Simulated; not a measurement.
# Au (Gold) (100): surface energy and levels

This session takes Au (Gold) and sets out to cut the (100) surface, relax it and get its surface energy and levels.

The COD entry's cell or inner coordinates are ideal or old and differ from later refinements, so a difference from it is no clean test against experiment.

Computed with an electronic-structure code (DFT LDA, scalar-relativistic, plane waves, PAW, unless a step's input says otherwise).

1 further run of the same task is left out (set aside as unsound or not needed).

## (1) The system as given

Symmetry: Fm-3m, No. 225, cubic system. The conventional cell has a = 4.048 Å, b = 4.048 Å, c = 4.048 Å, α = 90.00°, β = 90.00°, γ = 90.00°. Au (site symmetry m-3m) has 12 Au at 2.86 Å as nearest neighbours.

Structure file:

```
Au
1.0
     0.00000    2.02414    2.02414
     2.02414    0.00000    2.02414
     2.02414    2.02414    0.00000
Au
1
Direct
  0.00000 0.00000 0.00000
```

This cell was relaxed beforehand with the same method: volume 16.59 Å³/atom, gap on the mesh none (metal).

## (2) Bulk reference on the slab's mesh

File input.yaml:

```yaml
crystal:
  lattice:
    - [2.8625650284, 0.0, 0.0]
    - [0.0, 2.8625650284, 0.0]
    - [1.4312825142, 1.4312825142, 2.0241391432]
  atoms:
    - { symbol: Au, position: [0.0, 0.0, 0.0] }
basis:
  ecutwfc: 420
kpoints:
  mp_grid: { grid: [12, 12, 17] }
hamiltonian:
  xc: lda
scf:
  occupations: { method: gaussian, width: 0.1 }
output:
  forces: true
  stress: true
  eigenvalues: true
```

On the command line:

```console
> dft run input.yaml --threads 1 --pin off --max-ram 2560MiB --backend cpu --events-out ev --progress --plain --runs-dir out
```

Log, shortened:

```text
Warning: crystal.symmetry: narrowed to the stabiliser of the k-point mesh — unitary ops 48 → 4; excluded 44 operations that carry a point of the 12×12×17 mesh (shift [0, 0, 0]) off the mesh (the run samples exactly the mesh kpoints.mp_grid names, as under crystal.symmetry.detect: false, [...]
Warning: RAYON_NUM_THREADS=1 ignored (pool sized by the plan → 1); use --threads N
[...]
Pseudopotentials: kind: paw
Pseudopotential: Au, paw, valence charge 19, recommended cutoff 420 eV (normal), Au.paw
Functional definition: SPW92
[...]
Crystal: 1 atoms, lattice volume = 16.586 Å³
Basis set: ecut = 420 eV, 331 PW (Γ)
Bands: 14, of which v1, the nominal top of the filled ones, is band 10 counted from 1 (9 counted from 0)
Symmetry: 4 space group operations
k-points: 667 of 2448
[...]
SCF iter   1: F=—  HF=-12864.954513 eV  |F-HF|=—  |Δ(HF+E_count)|=         —  Δρ=8.10e-3  dr2=6.81e-3  ethr=1.77e-3  ⟨swp⟩=4.7  Hψ=47398  notcnv=0
[...]
SCF iter   6: F=-12864.952356 eV  HF=-12864.952356 eV  |F-HF|=1.82e-12  |Δ(HF+E_count)|=  8.22e-10  Δρ=4.72e-7  dr2=1.55e-11  ethr=1.61e-11  ⟨swp⟩=2.8  Hψ=30389  notcnv=0
[...]
SCF converged after 6 iterations
Free energy (F): -12864.952356 eV
[...]
E sigma→0 (E₀):  -12864.951674 eV
Entropy (-TS):   -0.001363 eV (-1.363 meV/atom)
Fermi energy:    21.012307 eV
[...]
--- Forces (eV/Å), atoms counted from 1 ---
  atom   1  Au     0.00000000    -0.00000000     0.00000000
[...]
--- Stress (GPa, compression-positive) ---
        0.270023      -0.110372      -0.139511
       -0.110372       0.270023      -0.139511
       -0.139511      -0.139511      -0.971739
  P = ⅓ Tr σ = -0.1439 GPa (-1.439 kbar)
--- Band table (eV; the first three rows and the last of 667) ---
  k-point 0: bands = ["-84.6752", "-35.8909", "-35.8850", "-35.8844", "10.7746", "16.1751", "16.1760", "16.1819", "17.7917", "17.7958", "35.4522", "39.5392", "39.5434", "39.5441"]
[...]
```

It took 7.6 s on 1 thread of Arm Neoverse V1, shared host; peak memory 0.4 GiB.

The bulk reference has the slab's in-plane cell, mesh and smearing. Its energy with the smearing taken to zero: -12864.9517 eV/atom.

## (3) The (100) slab

Miller indices refer to the conventional cell of the relaxed bulk, Fm-3m (No. 225): a = 4.048 Å, b = 4.048 Å, c = 4.048 Å, α = 90.00°, β = 90.00°, γ = 90.00°.

Cut from the relaxed bulk: a (100) slab, 12.1 Å thick as cut, with 15 Å of vacuum; its outer planes are Au (top) and Au (bottom).

The slab as cut. Layers, bottom to top:

| plane | atoms per cell | height over the lowest (Å) |
| --- | --- | --- |
| 1 | Au | 0.00 |
| 2 | Au | 2.02 |
| 3 | Au | 4.05 |
| 4 | Au | 6.07 |
| 5 | Au | 8.10 |
| 6 | Au | 10.12 |
| 7 | Au | 12.14 |

## (4) The slab as cut, atoms at the bulk's places

The cell repeats along c, and a dipole correction in the vacuum removes the field between the copies.

File input.yaml:

```yaml
crystal:
  lattice:
    - [2.8625650284, 0.0, 0.0]
    - [0.0, 2.8625650284, 0.0]
    - [0.0, 0.0, 27.144834859]
  atoms:
    - { symbol: Au, position: [0.5, 0.5, 0.2762956577] }
    - { symbol: Au, position: [0.0, 0.0, 0.3508637718] }
    - { symbol: Au, position: [0.5, 0.5, 0.4254318859] }
    - { symbol: Au, position: [0.0, 0.0, 0.5] }
    - { symbol: Au, position: [0.5, 0.5, 0.5745681141] }
    - { symbol: Au, position: [0.0, 0.0, 0.6491362282] }
    - { symbol: Au, position: [0.5, 0.5, 0.7237043423] }
basis:
  ecutwfc: 420
kpoints:
  mp_grid: { grid: [12, 12, 1] }
hamiltonian:
  xc: lda
scf:
  occupations: { method: gaussian, width: 0.1 }
output:
  forces: true
  stress: true
  eigenvalues: true
efield:
  axis: 3
  dipole_correction: true
```

On the command line:

```console
> dft run input.yaml --threads 1 --pin off --max-ram 2560MiB --backend cpu --events-out ev --progress --plain --runs-dir out
```

Log:

```text
Warning: RAYON_NUM_THREADS=1 ignored (pool sized by the plan → 1); use --threads N
Engine: dft, aarch64-unknown-linux-gnu
[... 3 set-up lines as earlier in the session ...]
  exchange = slater_x
  correlation = pw_c
Crystal: 7 atoms, lattice volume = 222.432 Å³
Basis set: ecut = 420 eV, 4359 PW (Γ)
Bands: 80, of which v1, the nominal top of the filled ones, is band 67 counted from 1 (66 counted from 0)
Symmetry: 8 space group operations
k-points: 28 of 144
Non-local potential: Au, projectors of the file, l = 0: 3, l = 1: 2, l = 2: 2, l = 3: 1
PAW form: soft (Blöchl's): semilocal exchange-correlation on the pseudo side does not see the compensation charge
PAW frozen core: Au, regenerated for the run's functional, and the local potential with it (the file was generated under x = pbe(κ = 0.804, μ = 0.2195149727645171), c = pbe(β = 0.06672455060314922))
PAW one-centre angular grid: Au, 590 points (default); XC on 64 Gauss nodes
Initial density: superposition of atomic densities (neutral atoms: chi_scale 0, normalization atom), corrected by the library's trained network
Initial wavefunctions: pseudopotential atomic-orbital guess
Functional: x = slater, c = lda
SCF iter   1: F=—  HF=-90053.317827 eV  |F-HF|=—  |Δ(HF+E_count)|=         —  Δρ=7.60e-3  dr2=1.24e0  ethr=1.77e-3  p=0.000 e·Å  D=8.84e-14 V/Å  ΔV_dip=-0.00 eV  dr2_dipole=2.66e-7  V_vac-E_F(+/−)=4.94/4.94 eV  ⟨swp⟩=7.5  Hψ=9170  notcnv=0  defer=55
efield: sawtooth ramp at fractional position 0.9500 (placed from the atoms, in the widest stretch of the axis that holds none; the zero of the levels goes with the place), width 0.1000; the density the first Hamiltonian is built on has a dipole p = 0.000 e·Å; the dipole correction subtracts the counter field D = 8.84e-14 V/Å, which shifts the + side's vacuum level by -0.00 eV against the − side's; the planar-averaged density in the ramp window peaks in size at 2.1e-5 e/Å³
preconditioner: auto → LDOS  [metal: Δε(μ)=0.001 eV  Ē_g=9.523 eV  σ=0.100 eV  W_gap=0.01  n_scr=64 (ndim 8)  ℏωp=21.8 eV  f_vac=0.440  D(μ)=3.64/eV (n_scr^D=14)  β→1.0]
SCF iter   2: F=—  HF=-90053.268925 eV  |F-HF|=—  |Δ(HF+E_count)|=   4.89e-2  Δρ=3.96e-3  dr2=1.05e-1  ethr=9.32e-4  p=-0.000 e·Å  D=-4.13e-6 V/Å  ΔV_dip=0.00 eV  dr2_dipole=2.25e-7  V_vac-E_F(+/−)=5.38/5.38 eV  ⟨swp⟩=2.0  Hψ=2741  notcnv=0  defer=198
SCF iter   3: F=—  HF=-90053.264075 eV  |F-HF|=—  |Δ(HF+E_count)|=   4.85e-3  Δρ=2.46e-3  dr2=2.91e-2  ethr=7.91e-5  p=0.000 e·Å  D=1.12e-7 V/Å  ΔV_dip=-0.00 eV  dr2_dipole=4.96e-10  V_vac-E_F(+/−)=5.34/5.34 eV  ⟨swp⟩=2.2  Hψ=3347  notcnv=0  defer=198
SCF iter   4: F=—  HF=-90053.259551 eV  |F-HF|=—  |Δ(HF+E_count)|=   4.52e-3  Δρ=6.17e-4  dr2=1.27e-3  ethr=2.19e-5  p=-0.000 e·Å  D=-1.68e-6 V/Å  ΔV_dip=0.00 eV  dr2_dipole=1.02e-11  V_vac-E_F(+/−)=5.44/5.44 eV  ⟨swp⟩=2.1  Hψ=3055  notcnv=0  defer=189
SCF iter   5: F=—  HF=-90053.259316 eV  |F-HF|=—  |Δ(HF+E_count)|=   2.35e-4  Δρ=1.05e-4  dr2=5.25e-5  ethr=9.53e-7  p=-0.000 e·Å  D=-2.31e-7 V/Å  ΔV_dip=0.00 eV  dr2_dipole=2.78e-10  V_vac-E_F(+/−)=5.44/5.44 eV  ⟨swp⟩=2.6  Hψ=3511  notcnv=0  defer=189
SCF iter   6: F=—  HF=-90053.259285 eV  |F-HF|=—  |Δ(HF+E_count)|=   3.14e-5  Δρ=4.41e-5  dr2=4.08e-6  ethr=3.95e-8  p=-0.000 e·Å  D=-1.67e-7 V/Å  ΔV_dip=0.00 eV  dr2_dipole=2.24e-10  V_vac-E_F(+/−)=5.44/5.44 eV  ⟨swp⟩=2.2  Hψ=3627  notcnv=0  defer=131
SCF iter   7: F=—  HF=-90053.259286 eV  |F-HF|=—  |Δ(HF+E_count)|=   8.42e-7  Δρ=1.35e-5  dr2=4.56e-7  ethr=3.07e-9  p=0.000 e·Å  D=1.47e-8 V/Å  ΔV_dip=-0.00 eV  dr2_dipole=5.02e-11  V_vac-E_F(+/−)=5.44/5.44 eV  ⟨swp⟩=3.1  Hψ=4531  notcnv=0  defer=127
SCF iter   8: F=-90053.259286 eV  HF=-90053.259286 eV  |F-HF|=1.90e-8  |Δ(HF+E_count)|=   5.59e-8  Δρ=3.55e-6  dr2=3.41e-8  ethr=7.52e-11  p=-0.000 e·Å  D=-1.11e-8 V/Å  ΔV_dip=0.00 eV  dr2_dipole=2.20e-11  V_vac-E_F(+/−)=5.44/5.44 eV  ⟨swp⟩=15.6  Hψ=12390  notcnv=0
SCF 1 converged in 8 iterations: F = -90053.259286 eV  dr2 = 3.41e-8
SCF converged after 8 iterations
Free energy (F): -90053.259286 eV
Harris-Foulkes:  -90053.259286 eV  (|F-HF|=1.90e-8)
Internal energy: -90053.245156 eV  (E = F + TS)
E sigma→0 (E₀):  -90053.252221 eV
Entropy (-TS):   -0.014130 eV (-2.019 meV/atom)
Fermi energy:    8.330607 eV
Dipole field:    D = -0.000006 V/Å  (p = -0.000007 e·Å, saw-weighted, corrected)
Work function:   Φ+ = 5.4427 eV   Φ− = 5.4425 eV
Levels:          The Fermi level and band energies are counted from a zero that moves with the ramp; work functions are not
--- Per-component energies (eV) ---
  E_band       = -3076.594347
  E_kinetic    = 4235.742894
  E_local      = -216582.530065  (includes V_loc(G=0)·N_el)
  E_nonlocal   = 570.130190
  E_hartree    = 106597.007450
  E_xc         = -1585.501684
  E_vxc        = -1923.153527  (∫ρ·V_xc dr)
  E_paw        = -65964.730749  (= ΣΔE_a)
  E_vpaw       = -2570.782800  (= ΣTr[D̂ρ^β])
  E_aug_tail   = 0.009530  (compensation charges beyond the density's cutoff)
  E_efield     = 0.000000  (sawtooth field / dipole correction)
  E_vefield    = 0.000000  (∫n·V_field dr)
  E_ewald      = 82672.968256
  E_core_change = 3.659024  (= ΣΔE_core)
  E_smearing   = -0.014130  (= −TS)
  E_closure    = 0.000000  (closes the sum)
  Σ components = -90053.259286   (vs F -90053.259286, Δ=0.00e0)
--- Forces (eV/Å), atoms counted from 1 ---
  atom   1  Au     0.00000000     0.00000000     0.17556532
  atom   2  Au     0.00000000     0.00000000    -0.14488011
  atom   3  Au     0.00000000     0.00000000    -0.00230626
  atom   4  Au    -0.00000000     0.00000000     0.00000004
  atom   5  Au    -0.00000000     0.00000000     0.00230632
  atom   6  Au    -0.00000000     0.00000000     0.14487990
  atom   7  Au    -0.00000000     0.00000000    -0.17556460
  max |Σ_I F_I| component: 6.13e-7 eV/Å
--- Stress (GPa, compression-positive) ---
       -2.694199       0.000000      -0.000000
        0.000000      -2.694199       0.000000
       -0.000000       0.000000      -0.682513
  P = ⅓ Tr σ = -2.0236 GPa (-20.236 kbar)
--- Band table (eV; the first three rows and the last of 28) ---
  k-point 0: bands = ["-97.3763", "-97.3643", "-97.3610", "-97.3173", "-97.3173", "-96.7833", "-96.7833", "-48.7994", "-48.7411", "-48.6765", "-48.6723", "-48.6723", "-48.6421", "-48.6421", "-48.6169", "-48.6132", "-48.6132", "-48.5914", "-48.5792", "-48.5792", "-48.5755", "-48.5755", "-48.0670", "-48.0670", "-48.0670", "-48.0670", "-48.0586", "-48.0586", "-1.6771", "-1.0007", "-0.0339", "0.9110", "1.0643", "1.4170", "1.5725", "1.6585", "1.6999", "2.1036", "2.5734", "3.0282", "3.3792", "3.4968", "3.6086", "3.6086", "3.9696", "3.9696", "4.4101", "4.4975", "4.4975", "4.5389", "4.9661", "5.0236", "5.1405", "5.1405", "5.1659", "5.2483", "5.3592", "5.6200", "5.8146", "5.8146", "5.9102", "6.1725", "6.3833", "6.3833", "6.4652", "6.4804", "6.6596", "6.6596", "6.7170", "8.6302", "9.4670", "13.4667", "13.8406", "14.5814", "16.0711", "16.1600", "18.4430", "18.7421", "18.7421", "18.8190"]
  k-point 1: bands = ["-97.3758", "-97.3640", "-97.3608", "-97.3171", "-97.3170", "-96.7830", "-96.7830", "-48.7962", "-48.7428", "-48.6855", "-48.6770", "-48.6703", "-48.6413", "-48.6409", "-48.6359", "-48.6129", "-48.6032", "-48.5992", "-48.5848", "-48.5816", "-48.5791", "-48.5757", "-48.0754", "-48.0754", "-48.0664", "-48.0664", "-48.0579", "-48.0579", "-1.5149", "-0.8505", "0.0978", "1.0283", "1.1729", "1.5140", "1.6783", "1.7726", "1.7958", "2.1850", "2.6332", "3.0648", "3.3781", "3.5706", "3.6240", "3.6488", "3.9139", "3.9718", "4.0625", "4.3624", "4.4352", "4.8079", "4.8128", "4.9448", "4.9717", "5.1177", "5.1302", "5.3423", "5.4800", "5.5418", "5.5966", "5.6928", "5.9682", "6.1113", "6.1924", "6.3145", "6.3628", "6.3877", "6.5050", "6.6655", "7.3558", "9.0385", "9.9929", "13.5707", "13.9670", "14.6182", "15.9274", "16.2278", "18.0657", "18.2089", "18.6557", "19.0582"]
  k-point 2: bands = ["-97.3745", "-97.3631", "-97.3605", "-97.3163", "-97.3163", "-96.7822", "-96.7822", "-48.7882", "-48.7508", "-48.7073", "-48.6894", "-48.6647", "-48.6619", "-48.6454", "-48.6373", "-48.6151", "-48.6122", "-48.6094", "-48.5991", "-48.5891", "-48.5787", "-48.5763", "-48.0983", "-48.0983", "-48.0648", "-48.0648", "-48.0562", "-48.0562", "-1.0492", "-0.4355", "0.4243", "1.2502", "1.3999", "1.8536", "1.8721", "1.9455", "2.1572", "2.5507", "2.9050", "3.2108", "3.3130", "3.7485", "3.7567", "3.7568", "3.7772", "3.8152", "3.9338", "3.9585", "4.2742", "4.5236", "4.6616", "4.8397", "5.0318", "5.0668", "5.0682", "5.1389", "5.1972", "5.4478", "5.5024", "5.5068", "5.8762", "5.9086", "6.0457", "6.2153", "6.3744", "6.5781", "6.5944", "6.7572", "8.2042", "9.9110", "11.1484", "13.7575", "14.3251", "14.4859", "15.5746", "15.9055", "17.0491", "17.4703", "17.5497", "19.0673"]
  k-point 27: bands = ["-97.3640", "-97.3549", "-97.3549", "-97.3087", "-97.3087", "-96.7744", "-96.7744", "-48.8069", "-48.8069", "-48.7677", "-48.7677", "-48.7270", "-48.7270", "-48.6878", "-48.6877", "-48.6877", "-48.6789", "-48.6783", "-48.6775", "-48.6775", "-48.6283", "-48.6283", "-48.1816", "-48.1816", "-48.1816", "-48.1816", "-48.0425", "-48.0425", "1.1417", "1.1650", "1.4682", "1.4682", "1.5492", "1.6472", "1.9032", "1.9032", "1.9639", "2.5508", "2.5624", "2.5624", "2.6687", "3.4152", "3.4152", "4.4225", "4.4225", "5.1507", "5.2910", "5.5031", "5.5031", "5.6651", "5.8834", "6.1407", "6.2324", "6.3278", "6.3939", "6.3939", "6.7000", "6.7063", "6.7074", "6.7410", "6.7411", "7.2565", "7.2565", "9.8263", "9.8263", "11.1967", "11.1967", "12.8013", "12.8013", "13.2519", "13.2562", "13.6846", "13.7017", "14.0883", "14.2147", "14.3487", "14.4430", "14.4430", "15.9678", "15.9678"]
```

It took 43 s on 1 thread of Arm Neoverse V1, shared host; peak memory 0.57 GiB.

Read from this run: work function 5.44 eV.

Plane-averaged electrostatic potential energy of an electron across the slab, counted from the Fermi level:

(z (Å), V (eV)): (1.70, 5.44), (2.26, 5.44), (2.54, 5.44), (3.11, 5.44), (3.68, 5.44), (4.24, 5.44), (4.52, 5.43), (5.09, 5.38), (5.66, 5.13), (5.94, 4.73), (6.50, 1.70), (7.07, -10.17), (7.63, -13.85), (7.92, -10.79), (8.48, -1.47), (9.05, -10.15), (9.33, -13.93), (9.90, -11.91), (10.46, -1.90), (11.03, -9.32), (11.31, -13.55), (11.88, -12.55), (12.44, -2.32), (12.72, -2.88), (13.29, -13.11), (13.86, -13.11), (14.42, -2.88), (14.70, -2.32), (15.27, -12.55), (15.83, -13.55), (16.12, -9.32), (16.68, -1.90), (17.25, -11.91), (17.81, -13.93), (18.10, -10.15), (18.66, -1.46), (19.23, -10.79), (19.51, -13.85), (20.08, -10.17), (20.64, 1.70), (21.21, 4.73), (21.49, 5.13), (22.06, 5.38), (22.62, 5.43), (22.90, 5.44), (23.47, 5.44), (24.03, 5.44), (24.60, 5.44), (24.88, 5.44), (25.45, 5.44)

[end of part 1 of 2]
